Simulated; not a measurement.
# MgO: band edges up the ladder, part 3 of 3

How do gap and band edges of MgO move from rung to rung, and at what price?

DFT PBE, scalar-relativistic, plane waves, PAW. Steps at another level of theory say so in their titles or inputs.

## Step 5: The run at PBE

Contents of input.yaml:

```yaml
crystal:
  lattice:
    - [0.0, 2.1268522619, 2.1268522619]
    - [2.1268522619, 0.0, 2.1268522619]
    - [2.1268522619, 2.1268522619, 0.0]
  atoms:
    - { symbol: Mg, position: [0.0, 0.0, 0.0] }
    - { symbol: O, position: [0.5, 0.5, 0.5] }
basis:
  ecutwfc: 420
kpoints:
  mp_grid: { grid: [10, 10, 10] }
  band_path:
    path:
      - [0.0, 0.0, 0.0]
      - [0.5, 0.0, 0.5]
      - [0.625, 0.25, 0.625]
      - [0.375, 0.375, 0.75]
      - [0.5, 0.5, 0.5]
      - [0.5, 0.25, 0.75]
    npoints: 1
hamiltonian:
  xc: pbe
scf:
  occupations: { method: gaussian, width: 0.02 }
  n_extra_bands: 4
output:
  forces: true
  stress: true
  eigenvalues: true
  write_density: true
  write_potential: true
  elf: true
  volumetric_format: npy
```

Started as:

```
$ dft run input.yaml --threads 1 --pin off --max-ram 2560MiB --backend cpu --events-out ev --progress --plain --runs-dir out
```

The log of the run:

```text
Warning: RAYON_NUM_THREADS=1 ignored (pool sized by the plan → 1); use --threads N
scf.n_extra_bands = 4 over 8 filled bands (N_el = 16.0): the run solves 12 bands
Engine: dft, x86_64-unknown-linux-gnu
Pseudopotentials: kind: paw
Pseudopotential: Mg, paw, valence charge 10, recommended cutoff 420 eV (normal), Mg.paw
Pseudopotential: O, paw, valence charge 6, recommended cutoff 420 eV (normal), O.paw
Functional definition: PBE
  parameter kappa = 0.804
  parameter beta = 0.06672455060314922
  exchange = pbe_x(kappa = kappa, mu = beta*pi^2/3)
  correlation = pbe_c(beta = beta)
Crystal: 2 atoms, lattice volume = 19.242 Å³
Basis set: ecut = 420 eV, 339 PW (Γ), exchange–correlation on 48×48×48 points (8 copies of the dense FFT grid, shifted against one another)
Bands: 12, of which v1, the nominal top of the filled ones, is band 8 counted from 1 (7 counted from 0)
Symmetry: 48 space group operations
Space group: Fm-3m (ITA 225), of the structure as read, at distance tolerance 2.7e-5 Å
k-points: 47 of 1000
Non-local potential: Mg, projectors of the file, l = 0: 3, l = 1: 2, l = 2: 1
Non-local potential: O, projectors of the file, l = 0: 2, l = 1: 2, l = 2: 1
PAW form: soft (Blöchl's): semilocal exchange-correlation on the pseudo side does not see the compensation charge
PAW one-centre angular grid: Mg, 110 points (default); XC on 64 Gauss nodes
PAW one-centre angular grid: O, 110 points (default); XC on 64 Gauss nodes
Initial density: superposition of atomic densities (neutral atoms: chi_scale 0, normalization atom), corrected by the library's trained network
Initial wavefunctions: pseudopotential atomic-orbital guess
Functional: x = pbe(κ = 0.804, μ = 0.2195149727645171), c = pbe(β = 0.06672455060314922)
SCF iter   1: F=—  HF=-2494.138468 eV  |F-HF|=—  |Δ(HF+E_count)|=         —  Δρ=6.66e-4  dr2=3.53e-5  ethr=1.77e-3  ⟨swp⟩=5.9  Hψ=3329  notcnv=0
preconditioner: auto → none  [insulator: Δε(μ)=4.462 eV  Ē_g=18.204 eV  σ=0.020 eV  W_gap=1.00  n_scr=8 (ndim 8)  ℏωp=23.9 eV  f_vac=0.000  D(μ)=0.00/eV (n_scr^D=0)  ε∞_Penn≈2.7]
SCF iter   2: F=—  HF=-2494.138924 eV  |F-HF|=—  |Δ(HF+E_count)|=   4.56e-4  Δρ=3.40e-4  dr2=8.12e-6  ethr=2.21e-7  ⟨swp⟩=2.9  Hψ=1544  notcnv=0
SCF iter   3: F=—  HF=-2494.138947 eV  |F-HF|=—  |Δ(HF+E_count)|=   2.28e-5  Δρ=1.82e-4  dr2=1.62e-6  ethr=5.07e-8  ⟨swp⟩=2.0  Hψ=700  notcnv=0
SCF iter   4: F=—  HF=-2494.138963 eV  |F-HF|=—  |Δ(HF+E_count)|=   1.62e-5  Δρ=3.04e-5  dr2=1.07e-7  ethr=1.01e-8  ⟨swp⟩=2.0  Hψ=752  notcnv=0
iter 5 did not close the SCF: its close was put off for the readings that it lacked (scf_convergence_deferred on its scf_iter line)
SCF iter   5: F=-2494.138963 eV  HF=-2494.138963 eV  |F-HF|=1.05e-8  |Δ(HF+E_count)|=   1.64e-8  Δρ=9.45e-6  dr2=1.23e-8  ethr=6.67e-10  ⟨swp⟩=2.0  Hψ=651  notcnv=0
SCF iter   6: F=-2494.138963 eV  HF=-2494.138963 eV  |F-HF|=2.53e-9  |Δ(HF+E_count)|=   2.62e-9  Δρ=4.38e-6  dr2=2.87e-9  ethr=7.67e-11  ⟨swp⟩=5.6  Hψ=2656  notcnv=0
SCF 1 converged in 6 iterations: F = -2494.138963 eV  dr2 = 2.87e-9
NSCF: frozen V_eff on 6 k-points
SCF converged after 6 iterations
Free energy (F): -2494.138963 eV
Harris-Foulkes:  -2494.138963 eV  (|F-HF|=2.53e-9)
Internal energy: -2494.138963 eV  (E = F + TS)
E sigma→0 (E₀):  -2494.138963 eV
Fermi energy:    10.005237 eV
--- Per-component energies (eV) ---
  E_band       = -298.645734
  E_kinetic    = 255.005711
  E_local      = -1620.951573  (includes V_loc(G=0)·N_el)
  E_nonlocal   = 142.755868
  E_hartree    = 560.960257
  E_xc         = -105.023417
  E_vxc        = -134.567066  (∫ρ·V_xc dr)
  E_paw        = -450.144111  (= ΣΔE_a)
  E_vpaw       = -62.810722  (= ΣTr[D̂ρ^β])
  E_aug_tail   = 0.002471  (compensation charges beyond the density's cutoff)
  E_ewald      = -1276.744169
  E_smearing   = -0.000000  (= −TS)
  E_closure    = -0.000000  (closes the sum)
  Σ components = -2494.138963   (vs F -2494.138963, Δ=0.00e0)
--- Forces (eV/Å), atoms counted from 1 ---
  atom   1  Mg    -0.00000000     0.00000000     0.00000000
  atom   2  O      0.00000000    -0.00000000     0.00000000
  max |Σ_I F_I| component: 2.15e-29 eV/Å
--- Stress (GPa, compression-positive) ---
        0.012884      -0.000000      -0.000000
        0.000000       0.012884       0.000000
        0.000000      -0.000000       0.012884
  P = ⅓ Tr σ = 0.0129 GPa (0.129 kbar)
--- Band table (eV; the first three rows and the last of 47) ---
  k-point 0: bands = ["-64.6276", "-31.3521", "-31.3521", "-31.3521", "-9.3310", "7.7745", "7.7745", "7.7745", "12.2359", "23.4253", "23.4253", "23.4253"]
  k-point 1: bands = ["-64.6269", "-31.3594", "-31.3528", "-31.3528", "-9.2276", "7.1291", "7.7100", "7.7100", "12.8664", "22.1790", "23.6530", "23.6530"]
  k-point 2: bands = ["-64.6250", "-31.3786", "-31.3548", "-31.3548", "-8.9443", "5.8411", "7.5482", "7.5482", "14.0651", "20.6573", "24.0999", "24.0999"]
  k-point 46: bands = ["-64.6176", "-31.4034", "-31.3913", "-31.3793", "-7.8238", "4.5620", "5.3421", "6.0995", "18.6394", "19.2850", "19.7328", "23.3273"]
```

Wall time 0.97 s (1 thread of Intel Xeon Platinum 8488C (Sapphire Rapids), shared host); peak memory 0.29 GiB.

Levels at named points, in eV from the top of the last band filled by count:

```csv
point,band 6,band 7,band 8,band 9,band 10,band 11
Γ,0.00,0.00,0.00,4.46,15.65,15.65
X,-3.93,-1.30,-1.30,9.11,9.68,12.80
U,-3.36,-2.62,-1.10,9.96,11.45,12.27
K,-3.36,-2.62,-1.10,9.96,11.45,12.27
L,-4.48,-0.62,-0.62,7.73,12.28,16.04
W,-2.84,-2.84,-1.71,11.46,11.46,11.83
```

## Step 6: The run at r2SCAN

Changes to input.yaml since step 5:

```diff
@@ -9,3 +9,3 @@
 basis:
-  ecutwfc: 420
+  ecutwfc: 500
 kpoints:
@@ -22,3 +22,3 @@
 hamiltonian:
-  xc: pbe
+  xc: r2scan
 scf:
@@ -30,5 +30 @@
   eigenvalues: true
-  write_density: true
-  write_potential: true
-  elf: true
-  volumetric_format: npy
```

Started as:

```
$ dft run input.yaml --threads 1 --pin off --max-ram 2560MiB --backend cpu --events-out ev --progress --plain --runs-dir out
```

The log of the run (excerpt; [...] marks lines left out):

```text
Warning: RAYON_NUM_THREADS=1 ignored (pool sized by the plan → 1); use --threads N
scf.n_extra_bands = 4 over 8 filled bands (N_el = 16.0): the run solves 12 bands
[...]
Pseudopotentials: kind: paw
Pseudopotential: Mg, paw, valence charge 10, recommended cutoff 500 eV (meta_gga), Mg.paw
Pseudopotential: O, paw, valence charge 6, recommended cutoff 500 eV (meta_gga), O.paw
Functional definition: r2SCAN
[...]
Crystal: 2 atoms, lattice volume = 19.242 Å³
[...]
  atom   1  Mg    -0.00000000     0.00000000    -0.00000000
  atom   2  O      0.00000000    -0.00000000    -0.00000000
[...]
--- Stress (GPa, compression-positive) ---
       -5.424722       0.000000      -0.000000
        0.000000      -5.424722      -0.000000
       -0.000000       0.000000      -5.424722
  P = ⅓ Tr σ = -5.4247 GPa (-54.247 kbar)
--- Band table (eV; the first three rows and the last of 47) ---
  k-point 0: bands = ["-67.6736", "-32.7549", "-32.7549", "-32.7549", "-10.6927", "7.3625", "7.3625", "7.3625", "12.6979", "24.0129", "24.0129", "24.0129"]
[...]
```

Wall time 1.7 s (1 thread of Intel Xeon Platinum 8488C (Sapphire Rapids), shared host); peak memory 0.35 GiB.

Levels at named points, in eV from the top of the last band filled by count:

```csv
point,band 6,band 7,band 8,band 9,band 10,band 11
Γ,0.00,0.00,0.00,5.34,16.65,16.65
X,-3.95,-1.32,-1.32,10.00,10.79,13.97
U,-3.38,-2.62,-1.12,10.92,12.62,13.39
K,-3.38,-2.62,-1.12,10.92,12.62,13.39
L,-4.47,-0.64,-0.64,8.63,13.47,17.18
W,-2.85,-2.85,-1.72,12.49,12.49,13.04
```

## Step 7: The ladder

```csv
level,k mesh,gap (eV),least direct gap (eV),top at,bottom at,CPU time (s)
PBE,10×10×10,4.46,4.46,Γ,Γ,0.85
r2SCAN,10×10×10,5.34,5.34,Γ,Γ,1.7
```

Gaps are by band count over the mesh and the named points; a gap of 0 means that the bands overlap or touch.

## Step 8: Results

The summary covers parts 1 to 3. Changes of volume or cell count from the first structure of part 1.

| quantity | value |
| --- | --- |
| relaxed cell (conventional) | a = 4.254 Å, b = 4.254 Å, c = 4.254 Å, α = 90.00°, β = 90.00°, γ = 90.00° |
| space group (0.01 Å) | Fm-3m (No. 225) |
| volume | 9.62 Å³/atom |
| formation energy (elements from runs with the same settings, not shown) | -2.68 eV/atom |
| gap, PBE | 4.46 eV, direct |
| gap, r2SCAN | 5.34 eV, direct |

The relaxed volume is 2.6 % larger than at the start. Against the measured lattice constant a of MgO, 4.2127 Å (powder; “Positive-electrode properties and crystal structures of Mg-rich transition metal oxides for magnesium rechargeable batteries”, 2022, pmc:9613765), the calculated 4.254 Å is off by +1.0 %. 4 values of this kind are on record (4.2118 to 4.21322 Å); this one was drawn at random among those near their median, those with a stated uncertainty first. That is the cell relaxed with PBE, without thermal expansion or zero-point motion. The gap runs from 4.46 eV (PBE) to 5.34 eV (r2SCAN). Measured gap of MgO: 7.83 eV (quoted in “Electronic structure of alkaline earth and post-transition metal oxides”, 2009, arxiv:0908.1581). This calculation gives 5.34 eV (-2.49 eV). That is r2SCAN, the nearest rung, at the geometry relaxed with PBE, without temperature or excitons.

These are semilocal Kohn-Sham gaps, which aren't the measured quantity. Such gaps usually fall short of the measured ones.
